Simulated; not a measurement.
## NaPdO3: relaxation of cell and atoms with r2SCAN+D3(BJ)

Crystal: NaPdO3.

```
Pd Na O
1.0
     3.99115    0.00000    0.00000
     0.00000    3.99115    0.00000
     0.00000    0.00000    3.99115
Pd Na O
1 1 3
Cartesian
  1.9956 1.9956 1.9956
  0.0000 0.0000 0.0000
  0.0000 1.9956 1.9956
  1.9956 0.0000 1.9956
  1.9956 1.9956 0.0000
```

The cell comes from a database or a generator and needn't be the stable form of this composition.

```yaml
Program: an electronic-structure code
Task: relaxation of cell and atoms
Functional: r2SCAN
Dispersion: D3(BJ)
Potentials_or_basis: built-in PAW
Cutoff: "500 eV (not typed: the program's choice for these potentials)"
k_mesh: 7 × 7 × 7
Occupations: fermi-dirac, width 0.05 eV
Spin: no spin polarisation
```

```
Relaxed volume                         : 11.70 Å³/atom
Relaxed cell                           : a = 3.882 Å, b = 3.882 Å, c = 3.882 Å, α = 90.00°, β = 90.00°, γ = 90.00°
Space group after relaxing (to 0.05 Å) : Pm-3m (No. 221)
Energy gained by relaxing              : 32.9 meV/atom
Ionic steps                            : 5
Pressure after relaxing                : 0.0 GPa
Band gap on the k mesh                 : none (metal or under the smearing width)
```

The path:
| step | energy change (eV) | largest force (eV/Å) | volume (Å³) |
| --- | --- | --- | --- |
| 1 | 0.0000 | 0.0000 | 63.58 |
| 2 | -0.1510 | 0.0000 | 60.01 |
| 3 | -0.1681 | 0.0000 | 58.18 |
| 4 | -0.1687 | 0.0000 | 58.51 |
| 5 | -0.1646 | 0.0000 | 58.51 |

Final structure:
```xyz
5
Lattice="3.8822 0.0000 0.0000 0.0000 3.8822 0.0000 0.0000 0.0000 3.8822" Properties=species:S:1:pos:R:3 pbc="T T T"
Pd    1.9411    1.9411    1.9411
Na    0.0000    0.0000    0.0000
O     0.0000    1.9411    1.9411
O     1.9411    0.0000    1.9411
O     1.9411    1.9411    0.0000
```

Levels at points of the mesh, in eV from the Fermi level:
```tsv
k point	band 19	band 20	band 21	band 22	band 23	band 24	band 25	band 26	band 27	band 28
(0.00, 0.00, 0.00)	-1.48	-1.24	-1.24	-1.24	-1.07	-1.07	-1.07	6.16	12.51	12.51
```

Wall time 15 s on 2 threads of Arm Neoverse V2, with other jobs on the host, peak memory 0.47 GiB.

Caveat: the plane-wave basis is chosen anew once the cell has moved, so the energies of steps on either side of that aren't comparable; an odd number of electrons without spin polarisation forces a metal; a magnetic or distorted state may lie lower; pairwise dispersion overbinds metals, which lowers pressure and volume; the PAW data sets come from PBE, with cores solved anew for the run's functional, which leaves a small shift of forces and pressure; the dispersion damping was fitted for another functional or another form of the correction.
